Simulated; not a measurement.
# LaCdPd: bonding charge in real space

For LaCdPd at its listed geometry, this session asks how the density differs from that of free atoms, which states sit where, how the density follows a moved atom and how charge passes between sublattices.

Program: an electronic-structure code. Level of theory: DFT r2SCAN, scalar-relativistic, plane waves, PAW. These are calculated values, not measurements.

### Step 1. Starting point

The structure is hexagonal, space group P-62m (No. 189). Conventional cell: a = 7.760 Å, b = 7.760 Å, c = 4.130 Å, α = 90.00°, β = 90.00°, γ = 120.00°. Around La (site symmetry m2m) lie 5 Pd at 3.13 to 3.17 Å and 6 Cd at 3.38 to 3.45 Å. Cd (site symmetry m2m) has 4 Pd at 2.81 to 2.98 Å in its first shell of neighbours. Pd (site symmetry -6) is surrounded by 3 Cd at 2.98 Å and 6 La at 3.13 Å. Pd (site symmetry -62m) has 6 Cd at 2.81 Å and 3 La at 3.17 Å in its first shell of neighbours.

Coordinates:

```cif
data_structure
_symmetry_space_group_name_H-M 'P 1'
_symmetry_Int_Tables_number 1
_cell_length_a 7.7603
_cell_length_b 7.7603
_cell_length_c 4.1301
_cell_angle_alpha 90.000
_cell_angle_beta 90.000
_cell_angle_gamma 120.000
_cell_volume 215.40
loop_
_atom_site_label
_atom_site_type_symbol
_atom_site_fract_x
_atom_site_fract_y
_atom_site_fract_z
_atom_site_occupancy
La1 La 0.40845 0.40845 0.50000 1
La2 La 0.59155 0.00000 0.50000 1
La3 La 0.00000 0.59155 0.50000 1
Cd1 Cd 0.75362 0.75362 0.00000 1
Cd2 Cd 0.24638 0.00000 0.00000 1
Cd3 Cd 0.00000 0.24638 0.00000 1
Pd1 Pd 0.66667 0.33333 0.00000 1
Pd2 Pd 0.33333 0.66667 0.00000 1
Pd3 Pd 0.00000 0.00000 0.50000 1
```

The structure comes from the Materials Project (structure only).

### Step 2. Ground state at the listed geometry

Input file input.yaml:

```yaml
crystal:
  lattice:
    - [7.7603213829, 0.0, 0.0]
    - [-3.8801606915, 6.7206354592, 0.0]
    - [0.0, 0.0, 4.13013813]
  atoms:
    - { symbol: La, position: [0.40844827, 0.40844827, 0.5] }
    - { symbol: La, position: [0.59155173, 0.0, 0.5] }
    - { symbol: La, position: [0.0, 0.59155173, 0.5] }
    - { symbol: Cd, position: [0.7536151, 0.7536151, 0.0] }
    - { symbol: Cd, position: [0.2463849, 0.0, 0.0] }
    - { symbol: Cd, position: [0.0, 0.2463849, 0.0] }
    - { symbol: Pd, position: [0.66666667, 0.33333333, 0.0] }
    - { symbol: Pd, position: [0.33333333, 0.66666667, 0.0] }
    - { symbol: Pd, position: [0.0, 0.0, 0.5] }
basis:
  ecutwfc: 500
  fft_grid_basis: typed
kpoints:
  mp_grid: { grid: [6, 6, 8] }
hamiltonian:
  xc: r2scan
  pseudopotentials: { kind: paw }
scf:
  occupations: { method: gaussian, width: 0.05 }
output:
  forces: true
  stress: true
  eigenvalues: true
  bader: true
  write_density: true
  volumetric_format: npy
  elf: true
```

Run with:

```sh
$ dft run input.yaml --threads 2 --pin off --max-ram 4096MiB --backend cpu --events-out ev --progress --plain --runs-dir out
```

The program printed (excerpt; [...] marks lines left out):

```text
Warning: RAYON_NUM_THREADS=2 ignored (pool sized by the plan → 2); use --threads N
[...]
Pseudopotentials: kind: paw
Pseudopotential: La, paw, valence charge 11, recommended cutoff 500 eV (meta_gga), La.paw
Pseudopotential: Cd, paw, valence charge 20, recommended cutoff 500 eV (meta_gga), Cd.paw
Pseudopotential: Pd, paw, valence charge 18, recommended cutoff 500 eV (meta_gga), Pd.paw
Functional definition: r2SCAN
[...]
Crystal: 9 atoms, lattice volume = 215.404 Å³
Basis set: ecut = 500 eV, 5445 PW (Γ), exchange–correlation on 240×240×128 points (64 copies of the dense FFT grid, shifted against one another)
Bands: 89, of which v1, the nominal top of the filled ones, is band 74 counted from 1 (73 counted from 0)
Symmetry: 12 space group operations
Space group: P-62m (ITA 189), of the structure as read, at distance tolerance 6.0e-5 Å
k-points: 35 of 288 (time reversal used)
[...]
SCF iter   1: F=—  HF=-64562.230689 eV  |F-HF|=—  |Δ(HF+E_count)|=         —  Δρ=1.28e-2  dr2=5.72e-1  dr2_τ=7.88e-2  ethr=1.77e-3  ⟨swp⟩=6.3  Hψ=11678  notcnv=0  defer=32
[...]
SCF iter  10: F=-64562.361868 eV  HF=-64562.361868 eV  |F-HF|=1.20e-8  |Δ(HF+E_count)|=   1.75e-7  Δρ=3.72e-6  dr2=4.75e-8  dr2_τ=1.33e-9  ethr=6.80e-11  ⟨swp⟩=13.9  Hψ=15860  notcnv=0
[...]
SCF converged after 10 iterations
Free energy (F): -64562.361868 eV
[...]
E sigma→0 (E₀):  -64562.356927 eV
Entropy (-TS):   -0.009882 eV (-1.098 meV/atom)
Fermi energy:    14.286951 eV
[...]
--- Forces (eV/Å), atoms counted from 1 ---
  atom   1  La     0.02045247     0.03542472     0.00000000
  atom   2  La    -0.04090494    -0.00000000     0.00000000
  atom   3  La     0.02045247    -0.03542472     0.00000000
  atom   4  Cd     0.01316188     0.02279704     0.00000000
  atom   5  Cd    -0.02632376    -0.00000000     0.00000000
  atom   6  Cd     0.01316188    -0.02279704     0.00000000
  atom   7  Pd    -0.00000000    -0.00000000     0.00000000
  atom   8  Pd     0.00000000    -0.00000000     0.00000000
[...]
--- Stress (GPa, compression-positive) ---
       -0.088745       0.000000       0.000000
        0.000000      -0.088745       0.000000
        0.000000       0.000000      -0.106629
  P = ⅓ Tr σ = -0.0947 GPa (-0.947 kbar)
--- Band table (eV; the first three rows and the last of 35) ---
[...]
--- Bader charges: 9 sites ---
  site symbol  charge [e]  shift [e]
     0     La      1.4327     0.0000
     1     La      1.4327     0.0000
     2     La      1.4327     0.0000
     3     Cd     -0.2489     0.0000
     4     Cd     -0.2489     0.0000
     5     Cd     -0.2489     0.0000
     6     Pd     -1.2975     0.0000
     7     Pd     -1.2975     0.0000
     8     Pd     -0.9567     0.0000
  estimated error of the sums over rays = 6.6e-4 e
```

Run time: 3.3 min. Hardware: 2 threads of Arm Neoverse N1, shared host; peak memory 1.3 GiB.

### Step 3. The fields of the base run

Density in a lattice plane of the grid's cell (edges 7.76 and 4.13 Å, at 0.000 of the third edge), which holds La and Cd and Pd.

Values in e/Å³, 6 rows by 12 columns:
```
 0.20  0.21  0.95  3.85  0.77  0.15  0.12  0.18  0.12  0.08  0.12  0.17
 4.06  0.99  0.21  0.17  0.12  0.14  0.81  1.52  1.06  0.19  0.18  0.99
13.79  4.91  0.22  0.09  0.07  0.21  1.59  1.33  1.66  0.37  0.26  4.90
 4.06  0.99  0.21  0.17  0.12  0.14  0.81  1.52  1.06  0.19  0.18  0.99
 0.20  0.21  0.95  3.85  0.77  0.15  0.12  0.18  0.12  0.08  0.12  0.17
 0.11  0.22  5.31 25.47  3.91  0.21  0.08  0.06  0.06  0.08  0.12  0.12
```
Columns run along the first of these edges and rows up along the second, over one cell in 12 and 6 even steps from the bottom left corner. Atoms in the plane (fractional): La at (0.59, 0.50), Cd at (0.25, 0.00), Pd at (0.00, 0.50).

ELF in the same plane.

Ten even steps from '0' (0.01) to '9' (0.92):
```
221246754222100000122222
222123332221124320022222
442222222212688984113224
554223332127974688313355
245322332038930078413454
554223332127974688313355
442222222212688984113224
222123332221124320022222
221246754222100000122222
211258974222210001222212
```
Columns run along the first of these edges and rows up along the second, over one cell in 24 and 10 even steps from the bottom left corner. Atoms in the plane (fractional): La at (0.59, 0.50), Cd at (0.25, 0.00), Pd at (0.00, 0.50).

Both are smooth fields of the valence electrons: close to the nuclei they are not physical.

The reference for the deformation density is the superposition of neutral spherical atoms (taken from a run stopped after its first cycle, not shown).

Deformation density: the crystal less neutral atoms. These are valence pseudo-densities (PAW): inside the atomic spheres they are not the true ones.

Deformation density in a lattice plane of the grid's cell (edges 7.76 and 4.13 Å, at 0.000 of the third edge), which holds La and Cd and Pd.

Ten even steps from ' ' (-198.12 × 10⁻³ e/Å³) to '@' (56.70 × 10⁻³ e/Å³):
```
%%%%##****##******##%%%%################%%%%%%%%
%%%%%%%%********######################%%%%%%%%%%
++++##%%%%%%##################%%######%%@@@@##++
**::--##%%%%%%%%######%%%%**==++##%%%%%%@@%%--..
@@##==++%%%%%%%%######%%@@==::--++%%%%@@@@%%----
**::--##%%%%%%%%######%%%%**==++##%%%%%%@@%%--..
++++##%%%%%%##################%%######%%@@@@##++
%%%%%%%%********######################%%%%%%%%%%
%%%%##****##******##%%%%################%%%%%%%%
%%%%##**##++  ++****%%%%##################%%%%%%
```
Columns run along the first of these edges and rows up along the second, over one cell in 24 and 10 even steps from the bottom left corner. Atoms in the plane (fractional): La at (0.59, 0.50), Cd at (0.25, 0.00), Pd at (0.00, 0.50).

**Where does charge go when the atoms form this crystal?**

- Cd–Pd (2.81 Å): Δρ is +0.03 e/Å³ at the midpoint.
- La–Pd (3.13 Å): Δρ is +0.04 e/Å³ at the midpoint.
- Cd–La (3.38 Å): Δρ is about zero at the midpoint.
- In all about 0.25 e an atom is rearranged against the free atoms.
- Bader charges: La +1.43, Cd −0.25 and Pd −1.30 to −0.96 e.

**Does the calculation give a gap?**

It is a metal at this level of theory.

### Step 4. Energy-resolved densities and projections

The windows are set from the levels of the base run, in eV from its Fermi level.

input.yaml, as its differences from that of step 2:

```diff
@@ -25,9 +25,28 @@
   occupations: { method: gaussian, width: 0.05 }
+  n_extra_bands: 9
 output:
   forces: true
-  stress: true
+  stress: false
   eigenvalues: true
-  bader: true
-  write_density: true
+  bader: false
+  write_density: false
   volumetric_format: npy
-  elf: true
+  band_densities:
+    - { e_range: [-0.25, 0.25] }
+    - { e_range: [-1.2, 0.0] }
+    - { e_range: [0.0, 1.2] }
+    - { e_range: [-6.85, -4.56] }
+    - { e_range: [-4.56, -2.28] }
+    - { e_range: [-9.28, -8.71] }
+    - { e_range: [-17.67, -17.08] }
+  dos:
+    e_range: [-30, 8]
+    de: 0.02
+    method: { smearing: { sigma: 0.03, scheme: gaussian } }
+    projected: { site_lists: { Cd: [Cd], La: [La], Pd: [Pd] } }
+checkpoint:
+  read: start.run
+  write: ck
+  compress: false
+  write_wavefunctions: false
+  write_every: 100000
```

Run with:

```sh
$ dft run input.yaml --threads 2 --pin off --max-ram 4096MiB --backend cpu --events-out ev --progress --plain --runs-dir out
```

The program printed (excerpt; [...] marks lines left out):

```text
Warning: RAYON_NUM_THREADS=2 ignored (pool sized by the plan → 2); use --threads N
La: projections on atomic orbitals take those of the free atom [Kr 4d10] 4f0 5s2 5p6 5d1 6s2, of charge +0.00 (hamiltonian.pseudopotentials.projection_atoms); the dataset's partial waves leave at most 1.9e-5 of an orbital's norm unspanned inside its sphere
scf.n_extra_bands = 9 over 74 filled bands (N_el = 147.0): the run solves 83 bands
[...]
[... 5 set-up lines as earlier in the session ...]
[...]
Crystal: 9 atoms, lattice volume = 215.404 Å³
[...]
  atom   4  Cd     0.01316467     0.02280188     0.00000000
  atom   5  Cd    -0.02632934    -0.00000000     0.00000000
  atom   6  Cd     0.01316467    -0.02280188     0.00000000
  atom   7  Pd    -0.00000000    -0.00000000     0.00000000
  atom   8  Pd     0.00000000    -0.00000000     0.00000000
[...]
--- Band table (eV; the first three rows and the last of 35) ---
[...]
--- Band densities, each state counted as filled ---
  window                                       electrons  max residual (eV)  cut levels
  e_range: [-0.25, 0.25]                        3.145833             5.8e-5           0
  e_range: [-1.2, 0]                            5.083333             3.3e-6           0
  e_range: [0, 1.2]                             7.965278             2.4e-6           0
  e_range: [-6.85, -4.56]                       4.777778             6.2e-7           0
  e_range: [-4.56, -2.28]                      31.076389             2.1e-6           0
  e_range: [-9.28, -8.71]                      30.000000             2.5e-7           0
  e_range: [-17.67, -17.08]                    18.000000             2.1e-7           0
```

It took 4 min on 2 threads of Arm Neoverse N1, shared host; peak memory 1.4 GiB.

```
window (eV from the Fermi level)                                        what it holds  states a cell (as electrons)                        main Löwdin character
               −17.7 to −17.1 eV  a separate group of bands (semicore or deep states)                         18.00                            La 5p (over 95 %)
                 −9.3 to −8.7 eV                            a separate group of bands                         30.00                            Cd 4d (over 95 %)
                 −6.8 to −4.6 eV         the lower third of the occupied valence band                          4.78  Cd 5s (40 %), Pd 4d (25 %) and La 6s (15 %)
                 −4.6 to −2.3 eV        the middle third of the occupied valence band                         31.08                Pd 4d (80 %) and La 5d (10 %)
                  −1.2 to 0.0 eV         the filled states just under the Fermi level                          5.08  La 5d (65 %), La 6s (15 %) and Pd 4d (10 %)
               −0.25 to +0.25 eV                        the states at the Fermi level                          3.15  La 5d (70 %), La 6s (10 %) and La 4f (10 %)
                  0.0 to +1.2 eV           the empty states just over the Fermi level                          7.96                La 5d (70 %) and La 4f (10 %)
```

Density of the states at the Fermi level, scaled to one electron a cell, in a lattice plane of the grid's cell (edges 7.76 and 4.13 Å, at 0.000 of the third edge), which holds La and Cd and Pd.

Ten even steps from ' ' (1.40 × 10⁻³ per Å³) to '@' (38.12 × 10⁻³ per Å³):
```
            ..                                  
                                                
....                  ............            ..
**++..              ....::::::::::..      ....==
@@@@--              ....::--==--::....  ....::**
**++..              ....::::::::::..      ....==
....                  ............            ..
                                                
            ..                                  
          ..::..                                
```
Columns run along the first of these edges and rows up along the second, over one cell in 24 and 10 even steps from the bottom left corner. Atoms in the plane (fractional): La at (0.59, 0.50), Cd at (0.25, 0.00), Pd at (0.00, 0.50).

Projected on a minimal set of atomic orbitals (Löwdin), they are La 5d (70 %), La 6s (10 %) and La 4f (10 %). In space (atomic cells sized by Bader volumes) the density divides as La about 40 %, Pd about 35 % and Cd about 30 %. The two measures cut space differently, so they differ for states that reach between the atoms. The states are spread widely through the cell.

[end of part 1 of 2]
